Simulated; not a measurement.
# NiO2: magnetic order and moments

This session on NiO2 sets out to find which magnetic order is lowest.

Computed with an electronic-structure code (DFT PBE, scalar-relativistic, plane waves, PAW for the base; runs at other levels say so in their headings and inputs, unless a step's input says otherwise).

2 further runs of the same task are left out: 1 for a known fault of the program, 1 set aside as unsound or not needed.

## (1) The system as given

It takes space group C2/m (No. 12, monoclinic). Conventional cell: a = 4.875 Å, b = 2.814 Å, c = 4.802 Å, α = 90.00°, β = 109.55°, γ = 90.00°. Ni (site symmetry 2/m) has 6 O at 1.92 to 1.95 Å as nearest neighbours. O (site symmetry m) is surrounded by 3 Ni at 1.92 to 1.95 Å.

Cell or atoms stand a little off a more symmetric structure (R-3m at a tolerance of 0.3 Å), so results at this geometry aren't those of that ideal crystal.

As a file:

```cif
data_structure
_symmetry_space_group_name_H-M 'C2/m'
_symmetry_Int_Tables_number 12
_cell_length_a 4.8754
_cell_length_b 2.8141
_cell_length_c 4.8023
_cell_angle_alpha 90.000
_cell_angle_beta 109.554
_cell_angle_gamma 90.000
_cell_volume 62.09
loop_
_atom_site_label
_atom_site_type_symbol
_atom_site_symmetry_multiplicity
_atom_site_Wyckoff_symbol
_atom_site_fract_x
_atom_site_fract_y
_atom_site_fract_z
_atom_site_occupancy
Ni1 Ni 2 a 0.00000 0.00000 0.00000 1
O1 O 4 i 0.73800 0.00000 0.23100 1
```

The structure comes from the Crystallography Open Database; it is used as listed.

## (2) The base run, which the others are set against

The input, input.yaml:

```yaml
crystal:
  lattice:
    - [2.4377, -1.40705, 0.0]
    - [2.4377, 1.40705, 0.0]
    - [-1.60732, 0.0, 4.52531]
  atoms:
    - { symbol: Ni, position: [0.0, 0.0, 0.0] }
    - { symbol: O, position: [0.738, 0.738, 0.231] }
    - { symbol: O, position: [0.262, 0.262, 0.769] }
basis:
  ecutwfc: 420
kpoints:
  mp_grid: { grid: [12, 12, 6] }
hamiltonian:
  xc: pbe
scf:
  occupations: { method: gaussian, width: 0.02 }
output:
  forces: true
  stress: true
  eigenvalues: true
  populations: true
  write_density: true
  write_potential: true
  elf: true
  volumetric_format: npy
```

It was run beforehand and gave: -2323.8481 eV/atom at zero smearing, pressure -10.00 GPa, largest force 1.766 eV/Å, gap on the mesh 0.75 eV, in 8 SCF cycles and 9.4 s.

## (3) Start: large parallel starting moments

input.yaml: that of step 2 with these lines changed.

```diff
@@ -6,3 +6,3 @@
   atoms:
-    - { symbol: Ni, position: [0.0, 0.0, 0.0] }
+    - { symbol: Ni, position: [0.0, 0.0, 0.0], spin: 3.5 }
     - { symbol: O, position: [0.738, 0.738, 0.231] }
@@ -26 +26,3 @@
   volumetric_format: npy
+magnetization:
+  spin_polarized: true
```

Run with:

```console
$ dft run input.yaml --threads 1 --pin off --max-ram 2560MiB --backend cpu --events-out ev --progress --plain --runs-dir out
```

What it wrote (excerpt; [...] marks lines left out):

```text
Warning: where an SCF of this run starts from atoms to list the orders of its open shells, Ni (site 0, from 0) starts with 2.00 μB on its 3d shell, in the place of the 3.50 μB that the deck gives it: its open shells can hold no more by Hund's first rule. To start from spheres of the given [...]
Warning: RAYON_NUM_THREADS=1 ignored (pool sized by the plan → 1); use --threads N
[...]
Pseudopotentials: kind: paw
Pseudopotential: Ni, paw, valence charge 18, recommended cutoff 420 eV (normal), Ni.paw
Pseudopotential: O, paw, valence charge 6, recommended cutoff 420 eV (normal), O.paw
Functional definition: PBE
[...]
Crystal: 3 atoms, lattice volume = 31.043 Å³
Basis set: ecut = 420 eV, 613 PW (Γ), exchange–correlation on 40×40×72 points (8 copies of the dense FFT grid, shifted against one another)
Bands: 21, of which v1, the nominal top of the filled ones, is band 15 counted from 1 (14 counted from 0)
Symmetry: 4 space group operations
[...]
WARN: the starting moments were not kept: the SCF closed with an absolute magnetisation of 1.5e-6 μB, where they sum to 3.5 μB in size (1 site). That is at most 0.1 of that sum. Measured as dr2_m measures the in/out step, that magnetisation stands 1.2e-12 eV from none, at or under the [...]
Free energy (F): -6971.544350 eV
[...]
E sigma→0 (E₀):  -6971.544350 eV
Fermi energy:    7.730787 eV
[...]
--- Forces (eV/Å), atoms counted from 1 ---
  atom   1  Ni     0.00000000     0.00000000     0.00000000
  atom   2  O      0.21699567     0.00000000    -1.75271966
  atom   3  O     -0.21699567    -0.00000000     1.75271966
[...]
--- Stress (GPa, compression-positive) ---
       -8.234733      -0.000000       2.274176
       -0.000000      -6.903453       0.000000
        2.274176       0.000000     -14.847276
  P = ⅓ Tr σ = -9.9952 GPa (-99.952 kbar)
--- Band table (eV; the first three rows and the last of 484) ---
  k-point 0 ↑: bands = ["-96.6410", "-57.0330", "-57.0012", "-56.9016", "-11.6176", "-9.6472", "1.6890", "2.6787", "2.7581", "5.4335", "5.4753", "6.5506", "6.6186", "6.7398", "6.9509", "9.2208", "9.3378", "14.6933", "18.3252", "22.8815", "26.8589"]
[...]
--- Löwdin populations: 3 sites ---
  site symbol       q [e]    m [muB]
     0     Ni     16.7627     0.0000
     1      O      6.5591    -0.0000
     2      O      6.5591    -0.0000
  spilling = 0.003967 (of n_electrons = 30.000000)
```

Run time: 25 s. Hardware: 1 thread of Arm Neoverse V2, shared host; peak memory 0.49 GiB.

Per atom:

```tsv
atom	Löwdin electrons
Ni1	16.76
O2	6.56
O3	6.56
```

The maps below are laid out on this run's own conventional cell (a, b, c = 4.875, 2.814, 4.802 Å).

Density in a lattice plane of the grid's cell (edges 4.88 and 4.80 Å, at 0.000 of the third edge), which holds Ni and O.

Ten even steps from ' ' (0.01 e/Å³) to '@' (60.28 e/Å³):
```
**--..                                      ::++
..                                          ..::
                                                
            ....                                
          ......                                
                                                
                                                
                                                
                                                
                                                
                                                
                                                
                                                
                                                
                                  ......        
                                  ....          
                                                
..::..                                          
**++::                                      ..--
@@**::                                      ::**
```
Columns run along the first of these edges and rows up along the second, over one cell in 24 and 20 even steps from the bottom left corner. Atoms in the plane (fractional): Ni at (0.00, 0.00), O at (0.74, 0.23), O at (0.26, 0.77).

ELF in the same plane.

Ten even steps from ' ' (0.00) to '@' (0.88):
```
**++--::::--++****++==::................--==++**
==::..::++##%%%%%%%%**==::          ....::--==++
::..::++%%%%######%%%%++::            ....::----
....++%%@@##====##%%%%++::            ......::::
..--##@@%%**++**%%@@##==..                ......
..==%%@@@@%%%%%%@@%%**--                        
..++%%@@@@@@@@@@@@##==..                        
..--##%%@@@@@@%%##==..                          
  ..==**####**==::..                            
      ..::::..                      ..::::..    
                              ..::==**####**==..
..                          ..==##%%@@@@@@%%##--
..                        ..==##@@@@@@@@@@@@%%++
..                        --**%%@@%%%%%%@@@@%%==
........                ..==##@@%%**++**%%@@##--
..::::......            ::++%%%%##====##@@%%++..
::----::....            ::++%%%%######%%%%++::..
==++==--::....          ::==**%%%%%%%%##++::..::
****++==--................::==++****++--::::--++
%%##++--::..::::--::::......::::--::::..::--++##
```
Columns run along the first of these edges and rows up along the second, over one cell in 24 and 20 even steps from the bottom left corner. Atoms in the plane (fractional): Ni at (0.00, 0.00), O at (0.74, 0.23), O at (0.26, 0.77).

Both are smooth fields of the valence electrons: close to the nuclei they are not physical.

Outside the cores ELF peaks at 0.88 beside O, off the lines to its neighbours, 0.5 Å from O; 0.84 in the shell around O, 0.6 Å from O.

Result: -2323.8481 eV/atom at zero smearing, pressure -10.00 GPa, largest force 1.766 eV/Å and a gap of 0.75 eV on the mesh. The moments have vanished. The log warns that the starting moments were lost.

## (4) Magnetic start: antiferromagnetic, doubled cell, propagation vector (0, 0, 1/2)

The input, input.yaml:

```yaml
crystal:
  lattice:
    - [2.4377, -1.40705, 0.0]
    - [2.4377, 1.40705, 0.0]
    - [-3.21464, 0.0, 9.05062]
  atoms:
    - { symbol: Ni, position: [0.0, 0.0, 0.0], spin: 2.0 }
    - { symbol: O, position: [0.738, 0.738, 0.1155] }
    - { symbol: O, position: [0.262, 0.262, 0.3845] }
    - { symbol: Ni, position: [0.0, 0.0, 0.5], spin: -2.0 }
    - { symbol: O, position: [0.738, 0.738, 0.6155] }
    - { symbol: O, position: [0.262, 0.262, 0.8845] }
basis:
  ecutwfc: 420
kpoints:
  mp_grid: { grid: [12, 12, 3] }
hamiltonian:
  xc: pbe
scf:
  occupations: { method: gaussian, width: 0.02 }
output:
  forces: true
  stress: true
  eigenvalues: true
  populations: true
magnetization:
  spin_polarized: true
```

Run with:

```console
$ dft run input.yaml --threads 1 --pin off --max-ram 2560MiB --backend cpu --events-out ev --progress --plain --runs-dir out
```

What it wrote (excerpt; [...] marks lines left out):

```text
Warning: RAYON_NUM_THREADS=1 ignored (pool sized by the plan → 1); use --threads N
[...]
Pseudopotentials: kind: paw
Pseudopotential: Ni, paw, valence charge 18, recommended cutoff 420 eV (normal), Ni.paw
Pseudopotential: O, paw, valence charge 6, recommended cutoff 420 eV (normal), O.paw
Functional definition: PBE
[...]
Crystal: 6 atoms, lattice volume = 62.087 Å³
Basis set: ecut = 420 eV, 1223 PW (Γ), exchange–correlation on 40×40×144 points (8 copies of the dense FFT grid, shifted against one another)
[...]
WARN: the starting moments were not kept: the SCF closed with an absolute magnetisation of 3.4e-6 μB, where they sum to 4 μB in size (2 sites). That is at most 0.1 of that sum. Measured as dr2_m measures the in/out step, that magnetisation stands 4.1e-12 eV from none, at or under the [...]
  atom   6  O     -0.21699563     0.00000000     1.75272813
[...]
--- Stress (GPa, compression-positive) ---
       -8.234821      -0.000000       2.274174
       -0.000000      -6.903545       0.000000
        2.274174       0.000000     -14.847382
  P = ⅓ Tr σ = -9.9952 GPa (-99.952 kbar)
--- Band table (eV; the first three rows and the last of 242) ---
[...]
--- Löwdin populations: 6 sites ---
  site symbol       q [e]    m [muB]
     0     Ni     16.7627    -0.0000
     1      O      6.5591     0.0000
     2      O      6.5591    -0.0000
     3     Ni     16.7627     0.0000
     4      O      6.5591    -0.0000
     5      O      6.5591     0.0000
  spilling = 0.003967 (of n_electrons = 60.000000)
```

It took 57 s on 1 thread of Arm Neoverse V2, shared host; peak memory 0.78 GiB.

This run gives -2323.8481 eV/atom at zero smearing, pressure -10.00 GPa, largest force 1.766 eV/Å and a gap of 0.75 eV on the mesh. The moments have vanished. The log warns that the starting moments were lost.

## (5) Which state is lowest

All runs keep the base geometry. A propagation vector, in units of the reciprocal vectors, doubles the cell. Energies are extrapolated to zero smearing. The moments by site are integrated in spheres around the atoms, sized by the neighbour distance.

```tsv
start	ends	energy above the lowest (meV/atom)	site moments (μB)	gap on the mesh (eV)	pressure (GPa)	CPU time
no spin	non-magnetic (imposed)	0.00	none	0.75	-10.0	9.5 s
large parallel starting moments	non-magnetic	0.00	none over 0.05	0.75	-10.0	25 s
antiferromagnetic, doubled cell, propagation vector (0, 0, 1/2)	non-magnetic	0.00	none over 0.05	0.75	-10.0	57 s
```

[end of part 1 of 3]
